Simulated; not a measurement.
# SiO2: Cl on a O site

What does Cl on a O site do to the electrons of SiO2? The defect is relaxed in a supercell and its densities are compared with the perfect crystal's.

Method: DFT PBE, scalar-relativistic, plane waves, PAW.

### 1 Starting point

Symmetry: Ima2, No. 46, orthorhombic system. Conventional cell: a = 10.217 Å, b = 7.958 Å, c = 4.957 Å, α = 90.00°, β = 90.00°, γ = 90.00°. Around Si (site symmetry 1) lie 4 O at 1.61 to 1.62 Å. O (site symmetry 1) has 2 Si at 1.62 Å as nearest neighbours. Around O (site symmetry m) lie 2 Si at 1.62 Å. Around O (site symmetry 2) lie 2 Si at 1.61 Å.

Structure file:

```xyz
48
Lattice="10.2170 0.0000 0.0000 0.0000 7.9579 0.0000 0.0000 0.0000 9.9130" Properties=species:S:1:pos:R:3 pbc="T T T"
Si    1.0404    2.8378    2.4783
Si    6.1489    6.8167    0.0000
Si    1.0404    2.8378    7.4348
Si    6.1489    6.8167    4.9565
Si    4.0681    1.1412    0.0000
Si    4.0681    1.1412    4.9565
Si    9.1766    5.1201    2.4783
Si    9.1766    5.1201    7.4348
Si    4.0681    2.8378    2.4783
Si    9.1766    6.8167    0.0000
Si    4.0681    2.8378    7.4348
Si    9.1766    6.8167    4.9565
Si    1.0404    1.1412    0.0000
Si    1.0404    1.1412    4.9565
Si    6.1489    5.1201    2.4783
Si    6.1489    5.1201    7.4348
O     0.8105    1.5167    3.3941
O     5.9190    5.4956    0.9158
O     0.8105    1.5167    8.3506
O     5.9190    5.4956    5.8723
O     4.2980    2.4623    0.9158
O     4.2980    2.4623    5.8723
O     9.4065    6.4412    3.3941
O     9.4065    6.4412    8.3506
O     4.2980    1.5167    3.3941
O     9.4065    5.4956    0.9158
O     4.2980    1.5167    8.3506
O     9.4065    5.4956    5.8723
O     0.8105    2.4623    0.9158
O     0.8105    2.4623    5.8723
O     5.9190    6.4412    3.3941
O     5.9190    6.4412    8.3506
O     2.5543    3.3784    2.6843
O     7.6628    7.3573    0.2060
O     2.5543    3.3784    7.6408
O     7.6628    7.3573    5.1625
O     2.5543    0.6006    0.2060
O     2.5543    0.6006    5.1625
O     7.6628    4.5795    2.6843
O     7.6628    4.5795    7.6408
O     5.1085    0.0000    0.4674
O     0.0000    3.9790    2.9457
O     5.1085    0.0000    5.4239
O     0.0000    3.9790    7.9022
O     0.0000    0.0000    0.4674
O     0.0000    0.0000    5.4239
O     5.1085    3.9790    2.9457
O     5.1085    3.9790    7.9022
```

The runs take a perfect supercell of 48 atoms; the defect goes to fractional position (0.079, 0.191, 0.342).

### 2 The perfect supercell

Input file input.yaml:

```yaml
crystal:
  lattice:
    - [10.217, 0.0, 0.0]
    - [0.0, 7.9579, 0.0]
    - [0.0, 0.0, 9.913]
  atoms:
    - { symbol: Si, position: [0.10183, 0.3566, 0.25] }
    - { symbol: Si, position: [0.60183, 0.8566, 0.0] }
    - { symbol: Si, position: [0.10183, 0.3566, 0.75] }
    - { symbol: Si, position: [0.60183, 0.8566, 0.5] }
    - { symbol: Si, position: [0.39817, 0.1434, 0.0] }
    - { symbol: Si, position: [0.39817, 0.1434, 0.5] }
    - { symbol: Si, position: [0.89817, 0.6434, 0.25] }
    - { symbol: Si, position: [0.89817, 0.6434, 0.75] }
    - { symbol: Si, position: [0.39817, 0.3566, 0.25] }
    - { symbol: Si, position: [0.89817, 0.8566, 0.0] }
    - { symbol: Si, position: [0.39817, 0.3566, 0.75] }
    - { symbol: Si, position: [0.89817, 0.8566, 0.5] }
    - { symbol: Si, position: [0.10183, 0.1434, 0.0] }
    - { symbol: Si, position: [0.10183, 0.1434, 0.5] }
    - { symbol: Si, position: [0.60183, 0.6434, 0.25] }
    - { symbol: Si, position: [0.60183, 0.6434, 0.75] }
    - { symbol: O, position: [0.07933, 0.19059, 0.342385] }
    - { symbol: O, position: [0.57933, 0.69059, 0.092385] }
    - { symbol: O, position: [0.07933, 0.19059, 0.842385] }
    - { symbol: O, position: [0.57933, 0.69059, 0.592385] }
    - { symbol: O, position: [0.42067, 0.30941, 0.092385] }
    - { symbol: O, position: [0.42067, 0.30941, 0.592385] }
    - { symbol: O, position: [0.92067, 0.80941, 0.342385] }
    - { symbol: O, position: [0.92067, 0.80941, 0.842385] }
    - { symbol: O, position: [0.42067, 0.19059, 0.342385] }
    - { symbol: O, position: [0.92067, 0.69059, 0.092385] }
    - { symbol: O, position: [0.42067, 0.19059, 0.842385] }
    - { symbol: O, position: [0.92067, 0.69059, 0.592385] }
    - { symbol: O, position: [0.07933, 0.30941, 0.092385] }
    - { symbol: O, position: [0.07933, 0.30941, 0.592385] }
    - { symbol: O, position: [0.57933, 0.80941, 0.342385] }
    - { symbol: O, position: [0.57933, 0.80941, 0.842385] }
    - { symbol: O, position: [0.25, 0.42453, 0.270785] }
    - { symbol: O, position: [0.75, 0.92453, 0.020785] }
    - { symbol: O, position: [0.25, 0.42453, 0.770785] }
    - { symbol: O, position: [0.75, 0.92453, 0.520785] }
    - { symbol: O, position: [0.25, 0.07547, 0.020785] }
    - { symbol: O, position: [0.25, 0.07547, 0.520785] }
    - { symbol: O, position: [0.75, 0.57547, 0.270785] }
    - { symbol: O, position: [0.75, 0.57547, 0.770785] }
    - { symbol: O, position: [0.5, 0.0, 0.047155] }
    - { symbol: O, position: [0.0, 0.5, 0.297155] }
    - { symbol: O, position: [0.5, 0.0, 0.547155] }
    - { symbol: O, position: [0.0, 0.5, 0.797155] }
    - { symbol: O, position: [0.0, 0.0, 0.047155] }
    - { symbol: O, position: [0.0, 0.0, 0.547155] }
    - { symbol: O, position: [0.5, 0.5, 0.297155] }
    - { symbol: O, position: [0.5, 0.5, 0.797155] }
basis:
  ecutwfc: 420
  fft_grid_basis: typed
kpoints:
  mp_grid: { grid: [1, 2, 1] }
hamiltonian:
  xc: pbe
  pseudopotentials: { kind: paw }
scf:
  occupations: { method: gaussian, width: 0.05 }
output:
  forces: true
  stress: false
  eigenvalues: true
  bader: false
  write_density: true
  volumetric_format: npy
```

Command:

```bash
> dft run input.yaml --threads 4 --pin off --max-ram 10240MiB --backend cpu --events-out ev --progress --plain --runs-dir out
```

What it wrote, shortened:

```text
Warning: RAYON_NUM_THREADS=4 ignored (pool sized by the plan → 4); use --threads N
[...]
Pseudopotentials: kind: paw
Pseudopotential: Si, paw, valence charge 4, recommended cutoff 420 eV (normal), Si.paw
Pseudopotential: O, paw, valence charge 6, recommended cutoff 420 eV (normal), O.paw
Functional definition: PBE
[...]
Crystal: 48 atoms, lattice volume = 805.985 Å³
Basis set: ecut = 420 eV, 15793 PW (Γ), exchange–correlation on 144×108×144 points (8 copies of the dense FFT grid, shifted against one another)
Bands: 176, of which v1, the nominal top of the filled ones, is band 128 counted from 1 (127 counted from 0)
Symmetry: 16 space group operations
Space group: Ima2 (ITA 46), of the structure as read, at distance tolerance 9.3e-5 Å
[...]
SCF iter   7: F=-28384.553147 eV  HF=-28384.553147 eV  |F-HF|=1.11e-9  |Δ(HF+E_count)|=   4.00e-8  Δρ=2.02e-6  dr2=2.17e-8  ethr=3.91e-11  ⟨swp⟩=13.5  Hψ=1402  notcnv=0
[...]
SCF converged after 7 iterations
Free energy (F): -28384.553147 eV
[...]
E sigma→0 (E₀):  -28384.553147 eV
Fermi energy:    2.811439 eV
[...]
--- Forces (eV/Å), atoms counted from 1 ---
  atom   1  Si    -0.16799239     0.12198603    -0.03144256
  atom   2  Si    -0.16799239     0.12198603    -0.03144256
  atom   3  Si    -0.16799239     0.12198603    -0.03144256
  atom   4  Si    -0.16799239     0.12198603    -0.03144256
  atom   5  Si     0.16799239    -0.12198603    -0.03144256
  atom   6  Si     0.16799239    -0.12198603    -0.03144256
  atom   7  Si     0.16799239    -0.12198603    -0.03144256
  atom   8  Si     0.16799239    -0.12198603    -0.03144256
[...]
--- Band table (eV) ---
[...]
```

Run time: 5.1 s. Hardware: 4 threads of Arm Neoverse V1, shared host; peak memory 1.6 GiB.

### 3 Relaxing the defect cell

Atoms within 3.2 Å of the site are nudged at random by about 0.03 Å and given small starting moments, so that symmetry and spin can break.

input.yaml: that of step 2 with these lines changed.

```diff
@@ -6,3 +6,3 @@
   atoms:
-    - { symbol: Si, position: [0.10183, 0.3566, 0.25] }
+    - { symbol: Si, position: [0.0990368613, 0.3602516198, 0.2501767808], spin: 0.5 }
     - { symbol: Si, position: [0.60183, 0.8566, 0.0] }
@@ -19,6 +19,6 @@
     - { symbol: Si, position: [0.10183, 0.1434, 0.0] }
-    - { symbol: Si, position: [0.10183, 0.1434, 0.5] }
+    - { symbol: Si, position: [0.1016051728, 0.148129456, 0.4978100329], spin: 0.5 }
     - { symbol: Si, position: [0.60183, 0.6434, 0.25] }
     - { symbol: Si, position: [0.60183, 0.6434, 0.75] }
-    - { symbol: O, position: [0.07933, 0.19059, 0.342385] }
+    - { symbol: Cl, position: [0.0747328829, 0.1883598242, 0.3387332105], spin: 0.5 }
     - { symbol: O, position: [0.57933, 0.69059, 0.092385] }
@@ -34,7 +34,7 @@
     - { symbol: O, position: [0.92067, 0.69059, 0.592385] }
-    - { symbol: O, position: [0.07933, 0.30941, 0.092385] }
-    - { symbol: O, position: [0.07933, 0.30941, 0.592385] }
+    - { symbol: O, position: [0.0821222886, 0.3047143916, 0.0977728822], spin: 0.5 }
+    - { symbol: O, position: [0.0809046546, 0.3033234447, 0.6015234476], spin: 0.5 }
     - { symbol: O, position: [0.57933, 0.80941, 0.342385] }
     - { symbol: O, position: [0.57933, 0.80941, 0.842385] }
-    - { symbol: O, position: [0.25, 0.42453, 0.270785] }
+    - { symbol: O, position: [0.2541513939, 0.4249041074, 0.2722731885], spin: 0.5 }
     - { symbol: O, position: [0.75, 0.92453, 0.020785] }
@@ -43,3 +43,3 @@
     - { symbol: O, position: [0.25, 0.07547, 0.020785] }
-    - { symbol: O, position: [0.25, 0.07547, 0.520785] }
+    - { symbol: O, position: [0.250536386, 0.073507527, 0.5187272055], spin: 0.5 }
     - { symbol: O, position: [0.75, 0.57547, 0.270785] }
@@ -47,3 +47,3 @@
     - { symbol: O, position: [0.5, 0.0, 0.047155] }
-    - { symbol: O, position: [0.0, 0.5, 0.297155] }
+    - { symbol: O, position: [-0.0018346556, 0.5041756422, 0.2948506673], spin: 0.5 }
     - { symbol: O, position: [0.5, 0.0, 0.547155] }
@@ -51,5 +51,7 @@
     - { symbol: O, position: [0.0, 0.0, 0.047155] }
-    - { symbol: O, position: [0.0, 0.0, 0.547155] }
+    - { symbol: O, position: [-0.0028493794, -0.0065445123, 0.5526776292], spin: 0.5 }
     - { symbol: O, position: [0.5, 0.5, 0.297155] }
     - { symbol: O, position: [0.5, 0.5, 0.797155] }
+magnetization:
+  spin_polarized: true
 basis:
@@ -67,5 +69,10 @@
   stress: false
-  eigenvalues: true
+  eigenvalues: false
   bader: false
-  write_density: true
+  write_density: false
   volumetric_format: npy
+  populations: true
+relax:
+  adjacent_minimum: "off"
+  max_steps: 30
+  f_tol: 0.05
```

Command:

```bash
> dft run input.yaml --threads 4 --pin off --max-ram 10240MiB --backend cpu --events-out ev --progress --plain --runs-dir out
```

What it wrote:

```text
settings of this run that can trade accuracy for cost: output.eigenvalues: false. Do not mix this run's numbers with those of runs without the same settings; the input reference describes each key
Warning: RAYON_NUM_THREADS=4 ignored (pool sized by the plan → 4); use --threads N
Engine: dft, aarch64-unknown-linux-gnu
[... 2 set-up lines as earlier in the session ...]
Pseudopotential: Cl, paw, valence charge 7, recommended cutoff 420 eV (normal), Cl.paw
[... 2 set-up lines as earlier in the session ...]
  parameter kappa = 0.804
  parameter beta = 0.06672455060314922
  exchange = pbe_x(kappa = kappa, mu = beta*pi^2/3)
  correlation = pbe_c(beta = beta)
Crystal: 48 atoms, lattice volume = 805.985 Å³
Basis set: ecut = 420 eV, 15793 PW (Γ), exchange–correlation on 144×108×144 points (8 copies of the dense FFT grid, shifted against one another)
Bands: 179, of which v1, the nominal top of the filled ones, is band 129 counted from 1 (128 counted from 0)
Symmetry: 1 space group operations
Space group: P1 (ITA 1), of the structure as read, at distance tolerance 9.3e-5 Å
Magnetic group: BNS 1.1 (UNI 1), of the structure as read, at distance tolerance 9.3e-5 Å
k-points: 2
Non-local potential: Si, projectors of the file, l = 0: 2, l = 1: 2, l = 2: 2
Non-local potential: Cl, projectors of the file, l = 0: 2, l = 1: 2, l = 2: 2
Non-local potential: O, projectors of the file, l = 0: 2, l = 1: 2, l = 2: 1
PAW form: soft (Blöchl's): semilocal exchange-correlation on the pseudo side does not see the compensation charge
PAW one-centre angular grid: Si, 110 points (default); XC on 64 Gauss nodes
PAW one-centre angular grid: Cl, 110 points (default); XC on 64 Gauss nodes
PAW one-centre angular grid: O, 110 points (default); XC on 64 Gauss nodes
Initial density: superposition of atomic densities (chi_scale 0.1, normalization cell, long waves kept (reshape's long-wave potential 0.26 eV rms))
Starting moments: Σ|m| = 4.5 μB on 9 of 48 sites
Initial wavefunctions: pseudopotential atomic-orbital guess
Functional: x = pbe(κ = 0.804, μ = 0.2195149727645171), c = pbe(β = 0.06672455060314922)
SCF iter   1: F=—  HF=-28910.038960 eV  |F-HF|=—  |Δ(HF+E_count)|=         —  Δρ=6.13e-2 (↑5.25e-2 ↓6.13e-2)  dr2=9.20e1  dr2_m=1.22e0  M=1.000 μB ∫|m|=1.257 μB  β_m=0.30  ethr=3.10e-3  ⟨swp⟩=8.0  Hψ=3898  notcnv=0  defer=31
preconditioner: auto → Resta (q_TF=auto, 2.255 Å⁻¹)  ε∞=2.7  [insulator: Δε(μ)=0.174 eV  Ē_g=14.069 eV  σ=0.050 eV  W_gap=0.99  n_scr=156 (ndim 8)  ℏωp=18.2 eV  f_vac=0.244  D(μ)=0.87/eV (n_scr^D=0)  ε∞_Penn≈2.7]
spin=Collinear: Resta preconditioning applied to the charge; magnetization (m = ρ↑ − ρ↓) channel mixes plain (no charge-response kernel on spin).
SCF iter   2: F=—  HF=-28887.690758 eV  |F-HF|=—  |Δ(HF+E_count)|=    2.23e1  Δρ=2.91e-2 (↑2.47e-2 ↓2.91e-2)  dr2=1.96e1  dr2_m=6.43e-1  M=1.000 μB ∫|m|=1.194 μB  β_m=0.30  ethr=3.10e-3  ⟨swp⟩=3.0  Hψ=1381  notcnv=0  defer=176
SCF iter   3: F=—  HF=-28883.436790 eV  |F-HF|=—  |Δ(HF+E_count)|=    4.25e0  Δρ=1.57e-2 (↑1.57e-2 ↓1.47e-2)  dr2=2.77e0  dr2_m=3.66e-1  M=0.816 μB ∫|m|=0.944 μB  β_m=0.30  ethr=3.10e-3  ⟨swp⟩=3.0  Hψ=1202  notcnv=0  defer=176
SCF iter   4: F=—  HF=-28883.306316 eV  |F-HF|=—  |Δ(HF+E_count)|=   1.30e-1  Δρ=6.95e-3 (↑6.95e-3 ↓6.57e-3)  dr2=5.40e-1  dr2_m=1.85e-1  M=0.999 μB ∫|m|=1.105 μB  β_m=0.30  ethr=1.08e-3  ⟨swp⟩=3.2  Hψ=736  notcnv=0  defer=172
SCF iter   5: F=—  HF=-28883.357008 eV  |F-HF|=—  |Δ(HF+E_count)|=   5.07e-2  Δρ=4.02e-3 (↑3.75e-3 ↓4.02e-3)  dr2=6.27e-2  dr2_m=1.00e-1  M=0.939 μB ∫|m|=1.017 μB  β_m=0.30  ethr=2.10e-4  ⟨swp⟩=3.0  Hψ=1113  notcnv=0  defer=172
SCF iter   6: F=—  HF=-28883.392744 eV  |F-HF|=—  |Δ(HF+E_count)|=   3.57e-2  Δρ=2.97e-3 (↑2.97e-3 ↓2.78e-3)  dr2=1.90e-2  dr2_m=5.67e-2  M=0.871 μB ∫|m|=0.941 μB  β_m=0.30  ethr=2.44e-5  ⟨swp⟩=2.0  Hψ=893  notcnv=0  defer=172
[... 120 lines left out ...]
    - { symbol: O, position: [0.08511482517550402, 0.22954342755375573, 0.8504631311730075] }
    - { symbol: O, position: [0.5831995157378377, 0.6650321897078719, 0.6001577358885536] }
    - { symbol: O, position: [0.439768288923024, 0.2696167760822064, 0.08274866642816524] }
    - { symbol: O, position: [0.4085564724900252, 0.2582956474299944, 0.5892627516024174] }
    - { symbol: O, position: [0.9155593784898458, 0.8425332312188755, 0.35968620508411847] }
    - { symbol: O, position: [0.9115906669134269, 0.8347385341326046, 0.8467735640125179] }
    - { symbol: O, position: [0.40864052147764435, 0.17367959894113036, 0.3322924233322896] }
    - { symbol: O, position: [0.9275474513962807, 0.750570073738272, 0.10099308610127493] }
    - { symbol: O, position: [0.4020341719212493, 0.1525024374936891, 0.8402141888560472] }
    - { symbol: O, position: [0.9049174276998058, 0.7057511608047324, 0.599307792753283] }
    - { symbol: O, position: [0.10121328876584813, 0.3473624880051826, 0.10061558815816263] }
    - { symbol: O, position: [0.08295311914445914, 0.3286084497910818, 0.5996115540913806] }
    - { symbol: O, position: [0.5890763775201071, 0.7582236317510871, 0.34698171817298823] }
    - { symbol: O, position: [0.5674443445186022, 0.7606122359918404, 0.8495047757765287] }
    - { symbol: O, position: [0.3058886569735858, 0.4710426578945136, 0.24481252680792093] }
    - { symbol: O, position: [0.7264674710811385, 0.9406245833211291, 0.013928927281005917] }
    - { symbol: O, position: [0.2723402498063836, 0.43478265936818705, 0.7666034653999354] }
    - { symbol: O, position: [0.7223070034753096, 0.9337481674960062, 0.5295646004631211] }
    - { symbol: O, position: [0.23038438375972678, 0.06977451346126196, 0.033255459261978454] }
    - { symbol: O, position: [0.21189410245351442, 0.07343026228190856, 0.48514188548986203] }
    - { symbol: O, position: [0.7949808009809667, 0.5678532151046651, 0.2739782946454713] }
    - { symbol: O, position: [0.7657627683194254, 0.5613755979590488, 0.7864105175372581] }
    - { symbol: O, position: [0.4669790283848308, -0.05866405836561009, 0.042346501581397175] }
    - { symbol: O, position: [0.06248487495126144, 0.5864998267128025, 0.28322780635983585] }
    - { symbol: O, position: [0.4553664419761531, -0.05720242745220445, 0.5193697225809163] }
    - { symbol: O, position: [0.029474592966974657, 0.547595215229575, 0.7952955332038749] }
    - { symbol: O, position: [-0.034085629923269, 0.06692011196734483, 0.038966787451854154] }
    - { symbol: O, position: [-0.02690502314737306, 0.020323735569957372, 0.5821083939644861] }
    - { symbol: O, position: [0.5628039258123901, 0.43108410465369856, 0.28255619007258664] }
    - { symbol: O, position: [0.5309334461855936, 0.4330590103319642, 0.7817323550444648] }
--- Löwdin populations: 48 sites ---
  site symbol       q [e]    m [muB]
     0     Si      2.6768     0.6364
     1     Si      2.2018     0.0002
     2     Si      2.2001     0.0010
     3     Si      2.1993     0.0007
     4     Si      2.2045     0.0008
     5     Si      2.1949     0.0018
     6     Si      2.2124     0.0120
     7     Si      2.2039     0.0004
     8     Si      2.2141     0.0038
     9     Si      2.2000     0.0009
    10     Si      2.2011     0.0003
    11     Si      2.2245     0.0037
    12     Si      2.2141     0.0051
    13     Si      2.3694     0.0126
    14     Si      2.2038     0.0006
    15     Si      2.1988     0.0001
    16     Cl      7.1486     0.0786
    17      O      6.7939     0.0001
    18      O      6.7967     0.0020
    19      O      6.7925     0.0001
    20      O      6.7918     0.0010
    21      O      6.7942     0.0004
    22      O      6.7929     0.0016
    23      O      6.7888     0.0001
    24      O      6.7925     0.0023
    25      O      6.7964     0.0019
    26      O      6.7907     0.0000
    27      O      6.7915     0.0000
    28      O      6.7800     0.0420
    29      O      6.7813     0.0036
    30      O      6.7957     0.0001
    31      O      6.7940     0.0000
    32      O      6.7627     0.0860
    33      O      6.7864     0.0002
    34      O      6.7852     0.0000
    35      O      6.7841     0.0007
    36      O      6.7853     0.0002
    37      O      6.7733     0.0087
    38      O      6.7853    -0.0001
    39      O      6.7854     0.0000
    40      O      6.7785     0.0001
    41      O      6.7654     0.0328
    42      O      6.7789    -0.0000
    43      O      6.7794     0.0001
    44      O      6.7810    -0.0001
    45      O      6.7736     0.0000
    46      O      6.7782     0.0014
    47      O      6.7805     0.0000
  spilling = 0.013992 (of n_electrons = 257.000000)
settings of this run that can trade accuracy for cost: output.eigenvalues: false. Do not mix this run's numbers with those of runs without the same settings; the input reference describes each key
```

Wall time 3.8 min (4 threads of Arm Neoverse V1, shared host); peak memory 2.5 GiB.

| step | energy from step 1 (eV) | largest force component (eV/Å) |
| --- | --- | --- |
| 1 | 0.000 | 20.971 |
| 2 | -6.369 | 8.309 |
| 3 | -8.586 | 2.613 |
| 4 | -9.050 | 0.409 |
| 5 | -9.071 | 0.464 |
| 6 | -9.195 | 0.256 |
| 7 | -9.307 | 0.355 |
| 8 | -9.336 | 0.675 |
| 9 | -9.521 | 1.145 |
| 10 | -9.992 | 0.818 |
| 11 | -10.177 | 0.532 |
| 12 | -10.307 | 0.584 |
| 13 | -10.409 | 0.327 |
| 14 | -10.441 | 0.189 |
| 15 | -10.417 | 0.258 |
| 16 | -10.478 | 0.084 |
| 17 | -10.476 | 0.245 |
| 18 | -10.481 | 0.049 |

(Part 1 of 4 ends here.)
